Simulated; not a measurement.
VOs: single point with PBEsol

VOs:

```
Os V
1.0
     2.76341    0.00000    0.00000
    -1.38171    2.39318    0.00000
     0.00000    0.00000    4.25802
Os V
1 1
Direct
  0.00000 0.00000 0.50000
  0.66667 0.33333 0.00000
```

The cell comes from a database or a generator and needn't be the stable form of this composition.

```json
{"Program": "unnamed code", "Task": "single point", "Functional": "PBEsol", "Potentials or basis": "all-electron LAPW, scalar-relativistic", "Cutoff": "272 eV (chosen from the basis error)", "Basis error allowed": "0.001 eV/atom", "k mesh": "8 × 8 × 5", "Occupations": "fermi-dirac, width 0.05 eV", "Spin": "collinear spin, ferrimagnetic start", "Starting moments": "[1.0, -1.0] μB"}
```

* Pressure: -9.8 GPa
* Band gap on the k mesh: none (metal or under the smearing width)
* Net moment: -0.60 μB per cell
* Absolute moment: 0.64 μB per cell
* Site moments: Os +0.00; V -0.53 μB

Stress tensor (GPa, compression positive):
```
 -8.73   0.00   0.00
  0.00  -8.73   0.00
  0.00   0.00 -12.04
```

Levels at points of the mesh, in eV from the Fermi level:
Spin up:
```tsv
k point	band 24	band 25	band 26	band 27	band 28	band 29
(0.00, 0.00, 0.00)	-1.96	-0.06	0.01	0.01	0.63	0.63
(0.00, -0.50, 0.00)	-1.59	-1.45	-0.19	0.42	2.74	3.25
```
Spin down:
```
            k point  band 23  band 24  band 25  band 26  band 27  band 28  band 29  band 30  band 31  band 32
 (0.00, 0.00, 0.00)    -1.98    -1.98    -0.42    -0.10    -0.10     0.12     0.12     1.05     2.50     2.50
(0.00, -0.50, 0.00)    -4.01    -1.71    -1.69    -0.45     0.06     2.47     2.97     3.24     4.27     5.98
```

Wall time 28 s on 2 threads of Arm Neoverse V1, on a shared host, peak memory 0.43 GiB.

Caveat: the k mesh is thin for a metal, which can move the energy by tens of meV per atom; the starting moments weren't kept. The run has no spin-orbit coupling, so splittings on Os are missing.
